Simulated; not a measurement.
# TiZn: candidate structures, part 2 of 4

2 trial structures of TiZn are relaxed, then compared.

DFT PBE, scalar-relativistic, plane waves, PAW. Earlier steps stand in the parts before.

## (7) A first look at the start (candidate B)

Input file input.yaml:

```yaml
crystal:
  lattice:
    - [9.5260192912, 0.0, 0.0]
    - [0.0, 3.3304569361, 0.0]
    - [0.0, 0.0, 3.9235520069]
  atoms:
    - { symbol: Ti, position: [0.121, 0.25, 0.106] }
    - { symbol: Ti, position: [0.879, 0.75, 0.894] }
    - { symbol: Ti, position: [0.379, 0.75, 0.606] }
    - { symbol: Ti, position: [0.621, 0.25, 0.394] }
    - { symbol: Zn, position: [0.852, 0.25, 0.503] }
    - { symbol: Zn, position: [0.148, 0.75, 0.497] }
    - { symbol: Zn, position: [0.648, 0.75, 0.003] }
    - { symbol: Zn, position: [0.352, 0.25, 0.997] }
basis:
  ecutwfc: 420
kpoints:
  mp_grid: { grid: [2, 6, 6] }
hamiltonian:
  xc: pbe
scf:
  occupations: { method: gaussian, width: 0.1 }
  lower_state_search: "off"
output:
  forces: true
  stress: true
  eigenvalues: true
```

Launch:

```console
> dft run input.yaml --threads 1 --pin off --max-ram 2560MiB --backend cpu --events-out ev --progress --plain --runs-dir out
```

Log:

```text
Warning: RAYON_NUM_THREADS=1 ignored (pool sized by the plan → 1); use --threads N
Engine: dft, x86_64-unknown-linux-gnu
Pseudopotentials: kind: paw
Pseudopotential: Ti, paw, valence charge 12, recommended cutoff 420 eV (normal), Ti.paw
Pseudopotential: Zn, paw, valence charge 12, recommended cutoff 420 eV (normal), Zn.paw
Functional definition: PBE
  parameter kappa = 0.804
  parameter beta = 0.06672455060314922
  exchange = pbe_x(kappa = kappa, mu = beta*pi^2/3)
  correlation = pbe_c(beta = beta)
Crystal: 8 atoms, lattice volume = 124.479 Å³
Basis set: ecut = 420 eV, 2445 PW (Γ), exchange–correlation on 128×48×54 points (8 copies of the dense FFT grid, shifted against one another)
Bands: 58, of which v1, the nominal top of the filled ones, is band 48 counted from 1 (47 counted from 0)
Symmetry: 8 space group operations
Space group: Pnma (ITA 62), of the structure as read, at distance tolerance 5.0e-5 Å
k-points: 32 of 72
Non-local potential: Ti, projectors of the file, l = 0: 3, l = 1: 2, l = 2: 3, l = 3: 1
Non-local potential: Zn, projectors of the file, l = 0: 2, l = 1: 2, l = 2: 3, l = 3: 1
PAW form: soft (Blöchl's): semilocal exchange-correlation on the pseudo side does not see the compensation charge
PAW one-centre angular grid: Ti, 590 points (default); XC on 64 Gauss nodes
PAW one-centre angular grid: Zn, 590 points (default); XC on 64 Gauss nodes
Initial density: superposition of atomic densities (neutral atoms: chi_scale 0, normalization atom), corrected by the library's trained network
Initial wavefunctions: pseudopotential atomic-orbital guess
Functional: x = pbe(κ = 0.804, μ = 0.2195149727645171), c = pbe(β = 0.06672455060314922)
SCF iter   1: F=—  HF=-23268.265761 eV  |F-HF|=—  |Δ(HF+E_count)|=         —  Δρ=5.72e-3  dr2=4.95e-2  ethr=1.77e-3  ⟨swp⟩=5.8  Hψ=7311  notcnv=0
preconditioner: auto → Kerker (q_TF=auto, 2.613 Å⁻¹)  [metal: Δε(μ)=0.013 eV  Ē_g=6.863 eV  σ=0.100 eV  W_gap=0.07  n_scr=42 (ndim 8)  ℏωp=26.6 eV  f_vac=0.000  D(μ)=9.14/eV (n_scr^D=92)]
SCF iter   2: F=—  HF=-23268.258687 eV  |F-HF|=—  |Δ(HF+E_count)|=   7.07e-3  Δρ=3.16e-3  dr2=1.65e-2  ethr=5.15e-5  ⟨swp⟩=1.5  Hψ=2173  notcnv=0
SCF iter   3: F=—  HF=-23268.256006 eV  |F-HF|=—  |Δ(HF+E_count)|=   2.68e-3  Δρ=7.96e-4  dr2=1.47e-3  ethr=1.72e-5  ⟨swp⟩=2.0  Hψ=2133  notcnv=0
SCF iter   4: F=—  HF=-23268.255717 eV  |F-HF|=—  |Δ(HF+E_count)|=   2.88e-4  Δρ=2.97e-4  dr2=1.15e-4  ethr=1.53e-6  ⟨swp⟩=2.9  Hψ=3284  notcnv=0
SCF iter   5: F=—  HF=-23268.255703 eV  |F-HF|=—  |Δ(HF+E_count)|=   1.42e-5  Δρ=2.06e-4  dr2=3.73e-5  ethr=1.20e-7  ⟨swp⟩=2.0  Hψ=2809  notcnv=0
SCF iter   6: F=—  HF=-23268.255515 eV  |F-HF|=—  |Δ(HF+E_count)|=   1.88e-4  Δρ=5.86e-5  dr2=3.86e-6  ethr=3.88e-8  ⟨swp⟩=2.0  Hψ=2714  notcnv=0
SCF iter   7: F=—  HF=-23268.255515 eV  |F-HF|=—  |Δ(HF+E_count)|=   1.40e-7  Δρ=1.38e-5  dr2=3.18e-7  ethr=4.02e-9  ⟨swp⟩=2.0  Hψ=2746  notcnv=0
SCF iter   8: F=-23268.255515 eV  HF=-23268.255515 eV  |F-HF|=7.31e-9  |Δ(HF+E_count)|=   4.26e-8  Δρ=3.40e-6  dr2=1.66e-8  ethr=1.04e-10  ⟨swp⟩=8.5  Hψ=7177  notcnv=0
SCF 1 converged in 8 iterations: F = -23268.255515 eV  dr2 = 1.66e-8
SCF converged after 8 iterations
Free energy (F): -23268.255515 eV
Harris-Foulkes:  -23268.255515 eV  (|F-HF|=7.31e-9)
Internal energy: -23268.209165 eV  (E = F + TS)
E sigma→0 (E₀):  -23268.232340 eV
Entropy (-TS):   -0.046350 eV (-5.794 meV/atom)
Fermi energy:    12.718486 eV
--- Per-component energies (eV) ---
  E_band       = -397.673591
  E_kinetic    = 1632.704527
  E_local      = -9701.794509  (includes V_loc(G=0)·N_el)
  E_nonlocal   = 2462.293832
  E_hartree    = 4068.979340
  E_xc         = -951.353222
  E_vxc        = -711.756494  (∫ρ·V_xc dr)
  E_paw        = -11470.924597  (= ΣΔE_a)
  E_vpaw       = -2217.082997  (= ΣTr[D̂ρ^β])
  E_aug_tail   = -0.000937  (compensation charges beyond the density's cutoff)
  E_ewald      = -9308.113599
  E_smearing   = -0.046350  (= −TS)
  E_closure    = -0.000000  (closes the sum)
  Σ components = -23268.255515   (vs F -23268.255515, Δ=0.00e0)
--- Forces (eV/Å), atoms counted from 1 ---
  atom   1  Ti    -3.50243256    -0.00000000    -3.07291782
  atom   2  Ti     3.50243256     0.00000000     3.07291782
  atom   3  Ti     3.50243256    -0.00000000    -3.07291782
  atom   4  Ti    -3.50243256     0.00000000     3.07291782
  atom   5  Zn     3.10723553    -0.00000000    -3.23400908
  atom   6  Zn    -3.10723553     0.00000000     3.23400908
  atom   7  Zn    -3.10723553    -0.00000000    -3.23400908
  atom   8  Zn     3.10723553     0.00000000     3.23400908
  max |Σ_I F_I| component: 4.44e-16 eV/Å
--- Stress (GPa, compression-positive) ---
       23.935971       0.000000      -0.000000
        0.000000      24.873075      -0.000000
       -0.000000      -0.000000      19.131803
  P = ⅓ Tr σ = 22.6469 GPa (226.469 kbar)
--- Band table (eV; the first three rows and the last of 32) ---
  k-point 0: bands = ["-44.1273", "-44.1197", "-44.0959", "-44.0884", "-20.5314", "-20.5245", "-20.5129", "-20.5127", "-20.4847", "-20.4793", "-20.3649", "-20.3499", "-20.3393", "-20.2975", "-20.2961", "-20.2808", "4.3920", "4.6392", "4.6906", "4.6988", "4.8249", "4.8276", "4.8411", "4.8451", "4.8601", "4.9040", "4.9228", "4.9527", "4.9557", "4.9779", "4.9923", "5.0643", "5.1106", "5.1395", "5.1996", "5.2688", "5.2991", "5.9984", "6.5443", "8.9462", "11.2161", "11.5910", "11.6482", "12.0754", "12.2274", "12.7329", "12.8430", "12.8828", "13.2256", "13.4993", "13.6582", "13.9177", "14.0158", "14.0869", "14.0981", "14.2648", "14.3863", "14.5470"]
  k-point 1: bands = ["-44.1265", "-44.1199", "-44.0952", "-44.0888", "-20.5396", "-20.5322", "-20.5154", "-20.5099", "-20.4904", "-20.4783", "-20.3638", "-20.3508", "-20.3358", "-20.2999", "-20.2953", "-20.2821", "4.6555", "4.6736", "4.7223", "4.7368", "4.8414", "4.8499", "4.8564", "4.8667", "4.8694", "4.9274", "4.9345", "4.9590", "4.9958", "5.0009", "5.0391", "5.0844", "5.1296", "5.1375", "5.1693", "5.2430", "5.2588", "6.2482", "6.7896", "9.1352", "10.7547", "10.8813", "11.1444", "12.0366", "12.1709", "12.4299", "13.0827", "13.3007", "13.3363", "13.3921", "13.4995", "13.6865", "13.8449", "13.8657", "14.0660", "14.0824", "14.6229", "14.7609"]
  k-point 2: bands = ["-44.1244", "-44.1207", "-44.0935", "-44.0898", "-20.5534", "-20.5486", "-20.5195", "-20.5056", "-20.4989", "-20.4802", "-20.3609", "-20.3534", "-20.3271", "-20.3067", "-20.2930", "-20.2854", "4.7446", "4.7835", "4.7885", "4.8678", "4.8762", "4.9054", "4.9056", "4.9127", "4.9292", "4.9510", "4.9571", "4.9770", "5.0632", "5.0802", "5.0948", "5.1150", "5.1198", "5.1400", "5.1847", "5.2362", "5.6753", "6.9829", "7.3854", "9.1977", "9.2871", "10.1095", "10.4662", "11.7963", "11.9871", "11.9952", "12.7789", "12.9352", "13.3731", "13.3885", "13.4288", "13.4680", "13.8897", "13.9068", "13.9343", "14.0558", "14.4917", "14.6645"]
  k-point 31: bands = ["-44.0989", "-44.0989", "-44.0989", "-44.0989", "-20.5199", "-20.5199", "-20.5199", "-20.5199", "-20.4817", "-20.4817", "-20.4817", "-20.4817", "-20.3385", "-20.3385", "-20.3385", "-20.3385", "4.6943", "4.6943", "4.6943", "4.6943", "4.8805", "4.8805", "4.8805", "4.8805", "4.9893", "4.9893", "4.9893", "4.9893", "5.1930", "5.1930", "5.1930", "5.1930", "5.2533", "5.2533", "5.2533", "5.2533", "8.6978", "8.6978", "8.6978", "8.6978", "10.7338", "10.7338", "10.7338", "10.7338", "11.9503", "11.9503", "11.9503", "11.9503", "13.6934", "13.6934", "13.6934", "13.6934", "14.2971", "14.2971", "14.2971", "14.2971", "15.1750", "15.1750"]
```

Run time: 11 s. Hardware: 1 thread of Intel Xeon at 2.60GHz (Ice Lake), shared host; peak memory 0.54 GiB.

From the probe: pressure 22.6 GPa, largest force 4.66 eV/Å, gap on this mesh none (metal). Stress or forces are large, so a loose relaxation on a coarse mesh comes first.

[end of part 2 of 4]
